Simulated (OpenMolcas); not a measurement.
# Cm⁴⁺ among point charges: CASSCF levels and susceptibility, part 2 of 2

Aim: the splitting of the states of Cm⁴⁺ in the field of 8 point charges, its lowest levels with spin-orbit coupling and its magnetic susceptibility.

OpenMolcas 26.06; ANO-RCC-VDZP, DKH2, active space 6 electrons in 7 orbitals (5f), orbitals: highest spin of each parity. Surroundings: 8 point charges of -0.5 e arranged as a hexagonal bipyramid (D6h), 2.49 Å from the ion, with the axial distance 2.888 Å. Earlier steps stand in the parts before.

## (7) State interaction with spin-orbit coupling

Input file a.inp:

```
&RASSI
NrOfJobIphs=3 7 90 73
1 2 3 4 5 6 7
1 2 3 4 5 6 7 8 9 10 11 12 13 14 15 16 17 18 19 20 21 22 23 24 25 26 27
28 29 30 31 32 33 34 35 36 37 38 39 40 41 42 43 44 45 46 47 48 49 50 51
52 53 54 55 56 57 58 59 60 61 62 63 64 65 66 67 68 69 70 71 72 73 74 75
76 77 78 79 80 81 82 83 84 85 86 87 88 89 90
1 2 3 4 5 6 7 8 9 10 11 12 13 14 15 16 17 18 19 20 21 22 23 24 25 26 27
28 29 30 31 32 33 34 35 36 37 38 39 40 41 42 43 44 45 46 47 48 49 50 51
52 53 54 55 56 57 58 59 60 61 62 63 64 65 66 67 68 69 70 71 72 73
IphNames
JOB001
JOB002
JOB003
EJob
SpinOrbit
DIPRint=1.0
SOCoupling=1000.0
Subsets=2
Property=9
'ANGMOM' 1 'ANGMOM' 2 'ANGMOM' 3 'MLTPL  1' 1 'MLTPL  1' 2 'MLTPL  1' 3
'AMFI' 1 'AMFI' 2 'AMFI' 3
SOProperty=3
'ANGMOM' 1 'ANGMOM' 2 'ANGMOM' 3
```

Standard output:

```text
SPIN-FREE ENERGIES:
  (Shifted by EMIN (a.u.) =     -31191.7924650018)

 SF State       Relative EMIN(au)   Rel lowest level(eV)    D:o, cm**(-1)      L_eff

     1             0.0000000000        0.0000000000              0.0000         3.0
     2             0.0003954247        0.0107600531             86.7857         3.0
     3             0.0037837314        0.1029605764            830.4331         3.0
     4             0.0037837314        0.1029605764            830.4331         3.0
     5             0.0047907350        0.1303625407           1051.4448         3.0
     6             0.0047907350        0.1303625407           1051.4448         3.0
     7             0.0050693395        0.1379437548           1112.5914         3.0
     8             0.0944046400        2.5688811212          20719.4236         2.0
     9             0.0944046400        2.5688811212          20719.4236         2.0
    10             0.0946686548        2.5760653323          20777.3681         2.0
    11             0.0946686548        2.5760653323          20777.3681         2.0
    12             0.0951386847        2.5888554972          20880.5278         2.0
    13             0.1051412782        2.8610399310          23075.8433         8.0
    14             0.1051412782        2.8610399310          23075.8433         8.0
    15             0.1052008529        2.8626610411          23088.9184         8.0
    16             0.1052008529        2.8626610411          23088.9184         8.0
    17             0.1052885088        2.8650462796          23108.1567         8.0
    18             0.1052990011        2.8653317911          23110.4595         8.0
    19             0.1053102629        2.8656382400          23112.9311         8.0
    20             0.1054700934        2.8699874486          23148.0099         8.0
    21             0.1055761831        2.8728742980          23171.2939         8.0
    22             0.1055761831        2.8728742980          23171.2939         8.0
    23             0.1056824830        2.8757668643          23194.6240         8.0
    24             0.1056824830        2.8757668643          23194.6240         8.0
    25             0.1057424263        2.8773980047          23207.7800         8.0
    26             0.1058808506        2.8811647230          23238.1607         8.0
    27             0.1058808506        2.8811647230          23238.1607         8.0
    28             0.1071043109        2.9144567738          23506.6792         8.0
    29             0.1071043109        2.9144567738          23506.6792         8.0
    30             0.1095044715        2.9797684698          24033.4535         4.0
    31             0.1095044715        2.9797684698          24033.4535         4.0
    32             0.1107992974        3.0150024779          24317.6350         4.0
    33             0.1109086868        3.0179791138          24341.6431         4.0
    34             0.1115311424        3.0349169931          24478.2564         4.0
    35             0.1115311424        3.0349169931          24478.2564         4.0
    36             0.1116958202        3.0393981055          24514.3990         4.0
    37             0.1116958202        3.0393981055          24514.3990         4.0
    38             0.1117070779        3.0397044420          24516.8697         4.0
    39             0.1248682707        3.3978387443          27405.4177         5.0
    40             0.1248682707        3.3978387443          27405.4177         5.0
Eigenvalues of complex Hamiltonian:
   -----------------------------------
  (Shifted by EMIN (a.u.) =     -31191.7924650018)

 SO State       Relative EMIN(au)   Rel lowest level(eV)    D:o, cm**(-1)     J-value

     1            -0.0728348548        0.0000000000              0.0000         0.1
     2            -0.0620445896        0.2936180742           2368.1895         1.0
     3            -0.0590882767        0.3740634447           3017.0251         0.7
     4            -0.0590882765        0.3740634525           3017.0252         0.7
     5            -0.0446924177        0.7657947264           6176.5510         2.0
     6            -0.0443548022        0.7749817101           6250.6490         1.8
     7            -0.0443548020        0.7749817170           6250.6491         1.8
     8            -0.0428801904        0.8151079436           6574.2889         1.1
     9            -0.0428801902        0.8151079479           6574.2890         1.1
    10            -0.0308843492        1.1415314102           9207.0717         3.0
    11            -0.0301579322        1.1612982236           9366.5018         2.9
    12            -0.0301579323        1.1612982222           9366.5018         2.9
    13            -0.0296626511        1.1747755104           9475.2035         1.4
    14            -0.0295264397        1.1784820099           9505.0984         1.4
    15            -0.0290926314        1.1902865349           9600.3083         2.4
    16            -0.0290926315        1.1902865331           9600.3083         2.4
    17            -0.0187848948        1.4707743366          11862.5950         2.9
    18            -0.0187514502        1.4716844123          11869.9353         1.7
    19            -0.0187514502        1.4716844120          11869.9353         1.7
    20            -0.0186047301        1.4756768704          11902.1366         2.9
    21            -0.0179175565        1.4943758148          12052.9538         3.5
    22            -0.0179175564        1.4943758182          12052.9538         3.5
    23            -0.0178281978        1.4968073894          12072.5658         3.9
    24            -0.0178281978        1.4968073887          12072.5658         3.9
    25            -0.0176650335        1.5012473154          12108.3762         4.0
    26            -0.0099157462        1.7121161656          13809.1482         2.0
    27            -0.0099157462        1.7121161656          13809.1482         2.0
    28            -0.0090468065        1.7357612193          13999.8584         3.3
    29            -0.0090468065        1.7357612194          13999.8584         3.3
    30            -0.0082869423        1.7564381785          14166.6293         4.1
    31            -0.0082385923        1.7577538486          14177.2409         4.1
    32            -0.0076407712        1.7740213893          14308.4475         4.6
    33            -0.0076407712        1.7740213906          14308.4475         4.6
    34            -0.0074354881        1.7796074279          14353.5019         5.0
    35            -0.0073916241        1.7808010269          14363.1289         4.9
    36            -0.0073916240        1.7808010310          14363.1290         4.9
    37            -0.0038680301        1.8766829059          15136.4684         2.0
    38            -0.0038650699        1.8767634556          15137.1181         2.0
    39            -0.0019654078        1.9284558951          15554.0458         3.6
    40            -0.0019654078        1.9284558954          15554.0458         3.6
    41            -0.0008106364        1.9598788246          15807.4888         4.6
Weights of the five most important spin-orbit-free states for each spin-orbit state.

 SO State  Total energy (au)           Spin-free states, spin, and weights
 -------------------------------------------------------------------------------------------------------
    1        -0.072835       1 3.0  0.1053    2 3.0  0.1036    9 2.0  0.0786    8 2.0  0.0786    3 3.0  0.0785
    2        -0.062045       1 3.0  0.2445    2 3.0  0.2408    9 2.0  0.1084    8 2.0  0.1084    3 3.0  0.0835
    3        -0.059088       5 3.0  0.1861    7 3.0  0.1214   10 2.0  0.1083    3 3.0  0.1048    4 3.0  0.1047
    4        -0.059088       6 3.0  0.1861    7 3.0  0.1214   11 2.0  0.1083    4 3.0  0.1048    3 3.0  0.1047
    5        -0.044692       1 3.0  0.2413    2 3.0  0.2378    7 3.0  0.1469    5 3.0  0.0949    6 3.0  0.0949
    6        -0.044355       3 3.0  0.1817    4 3.0  0.1811    1 3.0  0.1392    2 3.0  0.1362    6 3.0  0.0808
    7        -0.044355       4 3.0  0.1817    3 3.0  0.1811    1 3.0  0.1392    2 3.0  0.1362    5 3.0  0.0808
    8        -0.042880       3 3.0  0.2330    7 3.0  0.1468    5 3.0  0.1364    6 3.0  0.1362    1 3.0  0.0886
    9        -0.042880       4 3.0  0.2330    7 3.0  0.1468    6 3.0  0.1364    5 3.0  0.1362    1 3.0  0.0886
   10        -0.030884       3 3.0  0.1707    4 3.0  0.1707    5 3.0  0.1402    6 3.0  0.1402    1 3.0  0.1316
   11        -0.030158       6 3.0  0.1809    1 3.0  0.1568    2 3.0  0.1518    4 3.0  0.1403    3 3.0  0.1399
   12        -0.030158       5 3.0  0.1809    1 3.0  0.1568    2 3.0  0.1518    3 3.0  0.1403    4 3.0  0.1399
```

These steps: 1.9 min of run time, 1 thread, shared host.

States without spin-orbit coupling:

```csv
state,degeneracy,E (cm-1),free-ion L (%)
septet,1,0,F (100)
septet,1,87,F (100)
septet,2,830,F (100)
septet,2,1051,F (100)
septet,1,1113,F (100)
quintet,2,20719,D (100)
quintet,2,20777,D (100)
quintet,1,20881,D (100)
quintet,2,23076,L (100)
quintet,2,23089,L (100)
quintet,1,23108,L (100)
quintet,1,23110,L (100)
quintet,1,23113,L (100)
quintet,1,23148,L (100)
quintet,2,23171,L (100)
quintet,2,23195,L (99)
quintet,1,23208,L (100)
quintet,2,23238,L (100)
quintet,2,23507,L (100)
quintet,2,24033,G (100)
quintet,1,24318,G (99)
quintet,1,24342,G (99)
quintet,2,24478,G (99)
quintet,2,24514,G (100)
```

With spin-orbit coupling:

| E (cm-1) | Degeneracy | 2S+1 | J | abs mJ (%) | g |
| --- | --- | --- | --- | --- | --- |
| 0.0 | 1 | 7 | 0.06 | 0 (100) |  |
| 2368 | 1 | 7 | 1.01 | 0 (100) |  |
| 3017 | 2 | 7 | 1.03 | 1 (100) | 0.00 0.00 2.53 |
| 6177 | 1 | 7 | 2.01 | 0 (100) |  |
| 6251 | 2 | 7 | 2.01 | 1 (100) | 0.00 0.00 3.12 |
| 6574 | 2 | 7 | 2.03 | 2 (100) | 0.00 0.00 5.26 |
| 9207 | 1 | 7 | 2.99 | 0 (100) |  |
| 9367 | 2 | 7 | 3.01 | 1 (100) | 0.00 0.00 2.65 |
| 9475 | 1 | 7 | 3.04 | 3 (100) |  |
| 9505 | 1 | 7 | 3.03 | 3 (100) |  |
| 9600 | 2 | 7 | 3.03 | 2 (100) | 0.00 0.00 5.69 |
| 11863 | 1 | 7 | 4.02 | 3 (100) |  |
| 11870 | 2 | 7 | 4.05 | 4 (99) | 0.00 0.00 11.14 |
| 11902 | 1 | 7 | 4.02 | 3 (100) |  |
| 12053 | 2 | 7 | 3.98 | 2 (99) | 0.00 0.00 6.11 |
| 12073 | 2 | 7 | 3.98 | 1 (100) | 0.00 0.00 3.30 |
| 12108 | 1 | 7 | 3.99 | 0 (100) |  |
| 13809 | 2 | 7 | 5.07 | 5 (100) | 0.00 0.00 14.23 |
| 14000 | 2 | 7 | 5.01 | 4 (100) | 0.00 0.00 11.80 |
| 14167 | 1 | 7 | 4.99 | 3 (100) |  |
| 14177 | 1 | 7 | 4.99 | 3 (100) |  |
| 14308 | 2 | 7 | 4.98 | 2 (100) | 0.00 0.00 6.25 |
| 14354 | 1 | 7 | 5.00 | 0 (100) |  |
| 14363 | 2 | 7 | 4.99 | 1 (100) | 0.00 0.00 3.04 |

The table of states holds 24 of 108 computed; the rest, higher up, is left out. Principal g values are given for doublets only; a zero marks a field direction without first-order Zeeman splitting.

Powder χT (cm³ K/mol): 0.00 at 2 K, 0.00 at 5 K, 0.01 at 10 K, 0.01 at 20 K, 0.03 at 50 K, 0.06 at 100 K, 0.09 at 150 K, 0.12 at 200 K, 0.14 at 250 K, 0.17 at 300 K.

Orbitals of the lowest block (energies include the constant potential of the surroundings):

```csv
shell,space,energy (hartree),mean occupation,⟨r²⟩ (bohr²)
1s,inactive,-4726.6255,2.000,0.000203
2s,inactive,-907.3073,2.000,0.00336
2p,inactive,-750.7340,6.000,0.00305
3s,inactive,-236.2210,2.000,0.0219
3p,inactive,-192.4345,6.000,0.0237
3d,inactive,-153.3958,10.000,0.0201
4s,inactive,-64.0566,2.000,0.101
4p,inactive,-49.4819,6.000,0.117
4d,inactive,-34.5143,10.000,0.128
4f,inactive,-19.3661,14.000,0.125
5s,inactive,-15.6969,2.000,0.427
5p,inactive,-10.9707,6.000,0.536
5d,inactive,-5.7504,10.000,0.737
5f,RAS2,,6.000,1.51
6s,inactive,-3.0576,2.000,2.05
6p,inactive,-1.7488,6.000,2.88
```

## (8) Summary of results

What follows sums up all 2 parts.

| quantity | value |
| --- | --- |
| method | CASSCF |
| spin-free ground state | septet, 1-fold in its orbital part |
| first state of the same spin within the active space | septet at 86.8 cm⁻¹ |
| lowest level | 1-fold |
| next level | 2368.2 cm⁻¹ |
| χT at 300 K | 0.17 cm³ K/mol |
| effective moment at 300 K | 1.18 μB |

The spin-free ground state (septet) comes to 100 % from free-ion F terms and keeps the highest spin of the shell. The quintets, triplets, singlets rest on orbitals optimised for another spin in at least one step, which raises them against the optimised states. Not all states of the active space went into the spin-orbit step. High states of lower spin are left out of the spin-orbit mixing, so the order of close 5f levels may be wrong. Point charges carry no covalency, so the field is a model and not that of real ligands.

Timing: the OpenMolcas run behind this took 1.9 min of wall time on one thread (processor not recorded).
